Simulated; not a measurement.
# Bi2Te3: the structure under pressure, part 3 of 4

Aim: for Bi2Te3, follow the structure under pressure; the runs are relaxing cell and atoms and phonons.

DFT LDA, spin-orbit coupling, plane waves, PAW.

**4. Cell and atoms relaxed at 3 GPa**

It takes the final geometry of step 3.

The input, input.yaml:

```yaml
crystal:
  lattice:
    - [2.1679798249, 1.2516837354, 9.8076577716]
    - [-2.1679798249, 1.2516837354, 9.8076577716]
    - [0.0, -2.5033674711, 9.8076577716]
  atoms:
    - { symbol: Bi, position: [0.4012093375, 0.4012093375, 0.4012093375] }
    - { symbol: Bi, position: [0.5987906625, 0.5987906625, 0.5987906625] }
    - { symbol: Te, position: [0.0, 0.0, 0.0] }
    - { symbol: Te, position: [0.2061641825, 0.2061641825, 0.2061641825] }
    - { symbol: Te, position: [0.7938358175, 0.7938358175, 0.7938358175] }
scf:
  occupations: { method: gaussian, width: 0.02 }
output:
  forces: true
  stress: true
  eigenvalues: true
hamiltonian:
  xc: lda
magnetization:
  noncollinear: true
  spin_orbit: true
basis:
  ecutwfc: 420
kpoints:
  mp_grid: { grid: [8, 8, 8] }
relax:
  f_tol: 0.002
  max_steps: 60
  cell: { stress_tol: 0.01, p_target: 3 }
```

On the command line:

```sh
$ dft run input.yaml --threads 4 --pin off --max-ram 10240MiB --backend cpu --events-out ev --progress --plain --runs-dir out
```

The program printed:

```text
Warning: RAYON_NUM_THREADS=4 ignored (pool sized by the plan → 4); use --threads N
basis.fft_grid_basis auto: the FFT boxes are laid along the combinations [[1, 0, -1], [0, 1, -1], [0, 0, 1]] of the cell's own vectors, 4.336, 4.336 and 10.122 Å long. The dense box has 30×30×72 points. Along the cell's own vectors, as sized, it would have 72×72×72, 5.76 times as many. Of the 12 symmetry operations that the crystal satisfies within crystal.symmetry.tolerance (time reversal apart; of a slab, those that keep its plane) the dense box along the cell's own vectors carries 12, and the one as laid loses 8 of those. basis.fft_grid_basis: typed keeps the cell's own vectors: state it where this run's energies or levels are differenced outside the engine with another run's, or held beside a run that keeps those vectors.
Engine: dft, aarch64-unknown-linux-gnu
Pseudopotentials: kind: paw_fr
Pseudopotential: Bi, paw_fr, valence charge 15, recommended cutoff 420 eV (normal), Bi.paw#standard-fr
Pseudopotential: Te, paw_fr, valence charge 16, recommended cutoff 420 eV (normal), Te.paw#standard-fr
Functional definition: SPW92
  exchange = slater_x
  correlation = pw_c
non-collinear run that drives no moment, with spin-orbit: no starting moment large enough to seed its density (crystal.atoms[].spin), no starting occupations that ask for one, no magnetisation constraint and no magnetic field, so the semilocal B_xc is pinned to zero
Crystal: 5 atoms, lattice volume = 159.686 Å³
Basis set: ecut = 420 eV, 3147 PW (Γ), FFT grids on a1−a3, a2−a3, a3
Bands: 94, of which v1, the nominal top of the filled ones, is band 78 counted from 1 (77 counted from 0)
Symmetry: 12 space group operations + 12 with time reversal
Magnetic group: BNS 166.98 (UNI 1328), of the structure as read, at distance tolerance 5.4e-5 Å
k-points: 65 of 512
Projection manifold: j_resolved (fully-relativistic pseudo-atomic orbitals)
Non-local potential: Bi, projectors of the file, l = 0: 2, l = 1: 4, l = 2: 4, l = 3: 4
Non-local potential: Te, projectors of the file, l = 0: 2, l = 1: 4, l = 2: 4, l = 3: 4
PAW form: soft (Blöchl's): semilocal exchange-correlation on the pseudo side does not see the compensation charge
PAW frozen core: Bi, regenerated for the run's functional, and the local potential with it (the file was generated under x = pbe(κ = 0.804, μ = 0.2195149727645171), c = pbe(β = 0.06672455060314922))
PAW frozen core: Te, regenerated for the run's functional, and the local potential with it (the file was generated under x = pbe(κ = 0.804, μ = 0.2195149727645171), c = pbe(β = 0.06672455060314922))
PAW one-centre angular grid: Bi, 590 points (default); XC on 64 Gauss nodes
PAW one-centre angular grid: Te, 590 points (default); XC on 64 Gauss nodes
Initial density: superposition of atomic densities (chi_scale 0.1, normalization cell, long waves kept (reshape's long-wave potential 0.06 eV rms))
Initial wavefunctions: pseudopotential atomic-orbital guess
Functional: x = slater, c = lda
SCF iter   1: F=—  HF=-44741.850627 eV  |F-HF|=—  |Δ(HF+E_count)|=         —  Δρ=1.31e-2  dr2=5.11e-1  dr2_m=0.00e0 (ungated)  ethr=3.10e-3  |M|=0.00e0 ∫|m|=0.00e0 μB  |m|>n=0.0e0 m-floor=0.0e0 τ_xc=0.0e0  β_m=0.30  ⟨swp⟩=7.7  Hψ=14821  notcnv=0  defer=164
preconditioner: auto → Resta (q_TF=auto, 2.421 Å⁻¹)  ε∞=4.2  [insulator: Δε(μ)=0.122 eV  Ē_g=8.668 eV  σ=0.020 eV  W_gap=1.00  n_scr=42 (ndim 8)  ℏωp=15.5 eV  f_vac=0.002  D(μ)=0.00/eV (n_scr^D=0)  ε∞_Penn≈4.2]
spin=Noncollinear: Resta preconditioning applied to the charge; magnetization (m_x, m_y, m_z) channels mix plain (no charge-response kernel on spin).
SCF iter   2: F=—  HF=-44741.783871 eV  |F-HF|=—  |Δ(HF+E_count)|=   6.68e-2  Δρ=9.35e-3  dr2=1.69e-1  dr2_m=0.00e0 (ungated)  ethr=6.55e-4  |M|=0.00e0 ∫|m|=0.00e0 μB  |m|>n=0.0e0 m-floor=0.0e0 τ_xc=0.0e0  β_m=0.52  ⟨swp⟩=2.0  Hψ=3761  notcnv=0  defer=656
SCF iter   3: F=—  HF=-44741.748044 eV  |F-HF|=—  |Δ(HF+E_count)|=   3.58e-2  Δρ=3.24e-3  dr2=2.90e-2  dr2_m=0.00e0 (ungated)  ethr=2.16e-4  |M|=0.00e0 ∫|m|=0.00e0 μB  |m|>n=0.0e0 m-floor=0.0e0 τ_xc=0.0e0  β_m=0.57  ⟨swp⟩=2.0  Hψ=3483  notcnv=0  defer=656
SCF iter   4: F=—  HF=-44741.744171 eV  |F-HF|=—  |Δ(HF+E_count)|=   3.87e-3  Δρ=9.02e-4  dr2=1.75e-3  dr2_m=0.00e0 (ungated)  ethr=3.72e-5  |M|=0.00e0 ∫|m|=0.00e0 μB  |m|>n=0.0e0 m-floor=0.0e0 τ_xc=0.0e0  β_m=0.74  ⟨swp⟩=2.4  Hψ=3355  notcnv=0  defer=656
SCF iter   5: F=—  HF=-44741.744139 eV  |F-HF|=—  |Δ(HF+E_count)|=   3.17e-5  Δρ=2.10e-4  dr2=1.25e-4  dr2_m=0.00e0 (ungated)  ethr=2.25e-6  |M|=0.00e0 ∫|m|=0.00e0 μB  |m|>n=0.0e0 m-floor=0.0e0 τ_xc=0.0e0  β_m=0.76  ⟨swp⟩=2.1  Hψ=3559  notcnv=0  defer=656
SCF iter   6: F=—  HF=-44741.744137 eV  |F-HF|=—  |Δ(HF+E_count)|=   2.20e-6  Δρ=7.96e-5  dr2=1.30e-5  dr2_m=0.00e0 (ungated)  ethr=1.60e-7  |M|=0.00e0 ∫|m|=0.00e0 μB  |m|>n=0.0e0 m-floor=0.0e0 τ_xc=0.0e0  β_m=0.85  ⟨swp⟩=2.1  Hψ=4530  notcnv=0  defer=656
SCF iter   7: F=—  HF=-44741.744042 eV  |F-HF|=—  |Δ(HF+E_count)|=   9.44e-5  Δρ=1.52e-5  dr2=4.17e-7  dr2_m=0.00e0 (ungated)  ethr=1.66e-8  |M|=0.00e0 ∫|m|=0.00e0 μB  |m|>n=0.0e0 m-floor=0.0e0 τ_xc=0.0e0  β_m=0.92  ⟨swp⟩=2.0  Hψ=3441  notcnv=0  defer=656
SCF iter   8: F=-44741.744043 eV  HF=-44741.744043 eV  |F-HF|=8.59e-10  |Δ(HF+E_count)|=   1.77e-7  Δρ=2.66e-6  dr2=9.94e-9  dr2_m=0.00e0 (ungated)  ethr=1.28e-10  |M|=0.00e0 ∫|m|=0.00e0 μB  |m|>n=0.0e0 m-floor=0.0e0 τ_xc=0.0e0  ⟨swp⟩=12.7  Hψ=16528  notcnv=0
SCF 1 converged in 8 iterations: F = -44741.744043 eV  dr2 = 9.94e-9
relax step   1: F+E_penalty+E_count = -44741.74404252 eV  Δ(F+E_penalty+E_count) = +0.000e0 eV  max|allowed force component| = 3.647e-4 eV/Å  Δτ_max = 0.0000 Å  P = +1.006 GPa  Ω = 159.686 Å³  (8 SCF iters, dr2 threshold 1.00e-7 eV, accepted)
[... 15 lines left out ...]
relax step   2: F+E_penalty+E_count = -44741.56057964 eV  Δ(F+E_penalty+E_count) = +1.835e-1 eV  max|allowed force component| = 2.330e-1 eV/Å  Δτ_max = 0.0136 Å  P = +5.272 GPa  Ω = 149.626 Å³  energy of the carried Pulay correction = +2.288e-3 eV  (6 SCF iters, dr2 threshold 5.00e-7 eV, accepted)
[... 12 lines left out ...]
relax step   3: F+E_penalty+E_count = -44741.68237584 eV  Δ(F+E_penalty+E_count) = -1.218e-1 eV  max|allowed force component| = 2.296e-2 eV/Å  Δτ_max = 0.0091 Å  P = +2.893 GPa  Ω = 154.414 Å³  energy of the carried Pulay correction = +1.167e-3 eV  (5 SCF iters, dr2 threshold 5.00e-7 eV, accepted)
[... 12 lines left out ...]
relax step   4: F+E_penalty+E_count = -44741.67755265 eV  Δ(F+E_penalty+E_count) = +4.823e-3 eV  max|allowed force component| = 1.154e-2 eV/Å  Δτ_max = 0.0038 Å  P = +2.990 GPa  Ω = 154.138 Å³  energy of the carried Pulay correction = +1.231e-3 eV  (5 SCF iters, dr2 threshold 6.66e-8 eV, accepted)
[... 11 lines left out ...]
relax step   5: F+E_penalty+E_count = -44741.67639128 eV  Δ(F+E_penalty+E_count) = +1.161e-3 eV  max|allowed force component| = 8.110e-4 eV/Å  Δτ_max = 0.0028 Å  P = +3.001 GPa  Ω = 154.073 Å³  energy of the carried Pulay correction = +1.246e-3 eV  (5 SCF iters, dr2 threshold 8.32e-9 eV, accepted)
[... 12 lines left out ...]
relax step   6: F+E_penalty+E_count = -44741.67514308 eV  Δ(F+E_penalty+E_count) = +1.248e-3 eV  max|allowed force component| = 7.148e-4 eV/Å  Δτ_max = 0.0000 Å  P = +3.001 GPa  Ω = 154.073 Å³  stress off target by 2.35e-3 GPa  SCF on the basis re-selected at this cell (its energy is not comparable with the rows above)  (7 SCF iters)
basis re-selected at this cell: Δ(F+E_penalty+E_count) = +1.248e-3 eV, ΔP = -0.001 GPa vs the last step (what re-selecting the basis moved, of the pressure what is left beyond the Pulay correction that the steps carried, after the strain that the cell walked since its last selection, with what the two solves' SCF thresholds leave and, on support functions, any second-order correction that the steps lacked; it is no measure of the basis error at this ecutwfc). This SCF's stress stands 2.35e-3 GPa from its target on what of the cell is left free (relax.cell.stress_tol is 1.00e-2 GPa) and its largest allowed force component is 7.15e-4 eV/Å (relax.f_tol is 2.00e-3 eV/Å): within both
SCF converged after 7 iterations
Magnetization: |M| = 0.0000 μB,  M = (+0.0000, +0.0000, +0.0000) μB
Absolute magnetization: 0.0000 μB (∫|m|)
  site 0: m = (+0.0000, +0.0000, +0.0000) μB, |m| = 0.0000 μB  (R = 1.25 Å)
  site 1: m = (+0.0000, +0.0000, +0.0000) μB, |m| = 0.0000 μB  (R = 1.25 Å)
  site 2: m = (+0.0000, +0.0000, +0.0000) μB, |m| = 0.0000 μB  (R = 1.31 Å)
  site 3: m = (+0.0000, +0.0000, +0.0000) μB, |m| = 0.0000 μB  (R = 1.25 Å)
  site 4: m = (+0.0000, +0.0000, +0.0000) μB, |m| = 0.0000 μB  (R = 1.25 Å)
Free energy (F): -44741.675143 eV
Harris-Foulkes:  -44741.675143 eV  (|F-HF|=3.64e-11)
Internal energy: -44741.675143 eV  (E = F + TS)
E sigma→0 (E₀):  -44741.675143 eV
Fermi energy:    10.394227 eV
--- Per-component energies (eV) ---
  E_band       = -903.659092
  E_kinetic    = 1159.886449
  E_local      = -6437.731651  (includes V_loc(G=0)·N_el)
  E_nonlocal   = 218.627346
  E_hartree    = 3246.694436
  E_xc         = -678.192134
  E_vxc        = -610.236555  (∫ρ·V_xc dr)
  E_paw        = -34324.978239  (= ΣΔE_a)
  E_vpaw       = -1727.592039  (= ΣTr[D̂ρ^β])
  E_aug_tail   = -0.001507  (compensation charges beyond the density's cutoff)
  E_ewald      = -7928.088444
  E_core_change = 2.108602  (= ΣΔE_core)
  E_smearing   = -0.000000  (= −TS)
  E_closure    = 0.000000  (closes the sum)
  Σ components = -44741.675143   (vs F -44741.675143, Δ=0.00e0)
--- Forces (eV/Å), atoms counted from 1 ---
  atom   1  Bi     0.00000000    -0.00000000     0.00006359
  atom   2  Bi    -0.00000000     0.00000000    -0.00006359
  atom   3  Te    -0.00000000     0.00000000     0.00000000
  atom   4  Te     0.00000000    -0.00000000     0.00071481
  atom   5  Te    -0.00000000     0.00000000    -0.00071481
  max |Σ_I F_I| component: 4.63e-18 eV/Å
--- Stress (GPa, compression-positive) ---
        2.999652       0.000000       0.000000
        0.000000       2.999652      -0.000000
        0.000000      -0.000000       3.002350
  P = ⅓ Tr σ = 3.0006 GPa (30.006 kbar)
--- Band table (eV; the first three rows and the last of 65) ---
  k-point 0: bands = ["-27.2692", "-27.2692", "-27.2625", "-27.2625", "-27.2490", "-27.2490", "-27.2447", "-27.2447", "-27.0256", "-27.0256", "-26.9949", "-26.9949", "-25.7948", "-25.7948", "-25.7927", "-25.7927", "-25.7913", "-25.7913", "-25.7775", "-25.7775", "-25.7667", "-25.7667", "-25.7664", "-25.7664", "-25.5529", "-25.5529", "-25.5416", "-25.5416", "-25.5130", "-25.5130", "-14.0524", "-14.0524", "-14.0517", "-14.0517", "-14.0467", "-14.0467", "-14.0460", "-14.0460", "-11.0625", "-11.0625", "-11.0600", "-11.0600", "-11.0498", "-11.0498", "-11.0495", "-11.0495", "-11.0415", "-11.0415", "-11.0390", "-11.0390", "-3.4220", "-3.4220", "-2.3907", "-2.3907", "-1.6402", "-1.6402", "1.5857", "1.5857", "1.8832", "1.8832", "7.4786", "7.4786", "7.4877", "7.4877", "8.4303", "8.4303", "8.7822", "8.7822", "8.8037", "8.8037", "9.0792", "9.0792", "9.1572", "9.1572", "9.6191", "9.6191", "9.8783", "9.8783", "10.6741", "10.6741", "11.3132", "11.3132", "11.3860", "11.3860", "11.5508", "11.5508", "13.1703", "13.1703", "13.3899", "13.3899", "15.1555", "15.1555", "15.4476", "15.4476"]
[... 3 lines left out ...]
--- Relaxed structure (5 steps of the walk, 5 accepted, 1 SCFs on fresh bases) ---
  F+E_penalty+E_count = -44741.67514308 eV   max|allowed force component| = 7.148e-4 eV/Å   (the final SCF, on the basis selected at the relaxed cell)
  cell:  # Å, volume = 154.0735 Å³
    - [2.1391657546087233, 1.2350479242150254, 9.719599264162]
    - [-2.1391657546087233, 1.2350479242150254, 9.719599264162]
    - [-1.7276497647776046e-34, -2.470095848578703, 9.71959926414311]
  atoms:
    - { symbol: Bi, position: [0.40135609865011035, 0.40135609865011035, 0.4013560986501103] }
    - { symbol: Bi, position: [0.5986439013498895, 0.5986439013498895, 0.5986439013498894] }
    - { symbol: Te, position: [-2.9479064838209493e-21, -2.947906483820979e-21, -2.9479064828880413e-21] }
    - { symbol: Te, position: [0.20516828282748392, 0.20516828282748392, 0.2051682828274839] }
    - { symbol: Te, position: [0.794831717172516, 0.794831717172516, 0.7948317171725158] }
```

It took 5.4 min on 4 threads of Arm Neoverse V1, shared host; peak memory 2 GiB.

The steps of the relaxation:

```csv
step,energy from step 1 (eV/cell),largest force component (eV/Å),pressure (GPa),volume (Å³)
1,0.0000,0.0004,1.01,159.69
2,0.1835,0.2330,5.27,149.63
3,0.0617,0.0230,2.89,154.41
4,0.0665,0.0115,2.99,154.14
5,0.0677,0.0008,3.00,154.07
6,0.0689,0.0007,3.00,154.07
```

Step 1 is the start. Step 6 repeats the geometry before it on a plane-wave basis chosen anew for that cell, so its energy need not be comparable with the rows above.

Lengths and angles in the start's conventional setting:

«Before» is this run's own start.

|  | before | after | change |
| --- | --- | --- | --- |
| a (Å) | 4.336 | 4.278 | -1.3 % |
| b (Å) | 4.336 | 4.278 | -1.3 % |
| c (Å) | 29.423 | 29.159 | -0.9 % |
| volume (Å³/atom) | 31.94 | 30.81 | -3.5 % |
| shortest distance (Å) | 3.051 | 3.029 | -0.7 % |
| space group (0.01 Å) | R-3m | R-3m | same |

Forces and stress were held to the start's 12 operations: a distortion of lower symmetry was not tested.

(Part 3 of 4 ends here.)
